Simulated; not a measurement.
# Excited configurations of Ba

How tightly is the outer electron of Ba held in higher orbitals? Ground state, ion and excited configurations are run in turn.

Program: a radial shooting solver on a logarithmic mesh, Libxc functionals. Level of theory: scalar-relativistic Kohn-Sham, r2SCAN, spin-polarised, spherical densities, finite nucleus; open shells are filled with parallel spins first. These are calculated values, not measurements, unless marked.

1 further run of the same task is left out (it didn't finish).

### Step 1. What is computed

```
element            : barium (Z = 56)
charge             : 0
electrons          : 56
configuration      : [Xe] 6s2
nuclear rms radius : 4.8378 fm
```

Outer shells as boxes (Hund's rule):

Ba
```
[Xe] core
6s [↑↓]
```

### Step 2. Ground configuration: [Xe] 6s2

The run's settings:

```text
Z 56
configuration [Xe] 6s2
relativity scalar-relativistic
functional r2scan,r2scan
spin polarised
nucleus finite rms 4.8378 fm
c 137.035999084
```

### Step 3. The ion: [Xe] 6s1

Input: that of step 2 with these lines changed.

```diff
@@ -1,3 +1,3 @@
 Z 56
-configuration [Xe] 6s2
+configuration [Xe] 6s1
 relativity scalar-relativistic
```

### Step 4. Outer electron in 4f: [Xe] 6s1 4f1

Input: that of step 3 with these lines changed.

```diff
@@ -1,3 +1,3 @@
 Z 56
-configuration [Xe] 6s1
+configuration [Xe] 6s1 4f1
 relativity scalar-relativistic
```

### Step 5. Outer electron in 5f: [Xe] 6s1 5f1

Input: that of step 4 with these lines changed.

```diff
@@ -1,3 +1,3 @@
 Z 56
-configuration [Xe] 6s1 4f1
+configuration [Xe] 6s1 5f1
 relativity scalar-relativistic
```

### Step 6. Outer electron in 6d: [Xe] 6s1 6d1

Input: that of step 5 with these lines changed.

```diff
@@ -1,3 +1,3 @@
 Z 56
-configuration [Xe] 6s1 5f1
+configuration [Xe] 6s1 6d1
 relativity scalar-relativistic
```

### Step 7. Outer electron in 7f: [Xe] 6s1 7f1

Input: that of step 6 with these lines changed.

```diff
@@ -1,3 +1,3 @@
 Z 56
-configuration [Xe] 6s1 6d1
+configuration [Xe] 6s1 7f1
 relativity scalar-relativistic
```

Before running it: what results should come out? Wanted: for each run, outer orbital; excitation; binding; n*; quantum defect; <r>.

**Answer**, as computed:

| outer orbital | excitation (eV) | binding (eV) | n* | quantum defect | <r> (bohr) |
| --- | --- | --- | --- | --- | --- |
| 5f | 4.033 | 0.895 | 3.900 | 1.100 | 17.55 |
| 6d | 3.521 | 1.406 | 3.110 | 2.890 | 12.18 |
| 7f | 4.489 | 0.439 | 5.565 | 1.435 | 45.24 |

**Reading.** Binding is E(ion) − E, and n* = 1/√(2·binding) in atomic units. The Δ-SCF energy to the ion that was run is 4.928 eV (NIST's first ionisation energy, to the ion's ground state: 5.212 eV, measured). Mean quantum defects: f 1.27, d 2.89. They fall with l, since high-l orbitals stay out of the core. Self-interaction in the functional shifts them, so they are the method's values and not measured ones.

**Sources of the measured values.**

NIST reports: ionisation energy of Ba 5.21166 eV.

Timing: 6 timed runs behind this (1 unconverged or failed) lasted 0.23 to 2.7 s of wall time each (median 0.46 s), on one thread (processor not recorded).
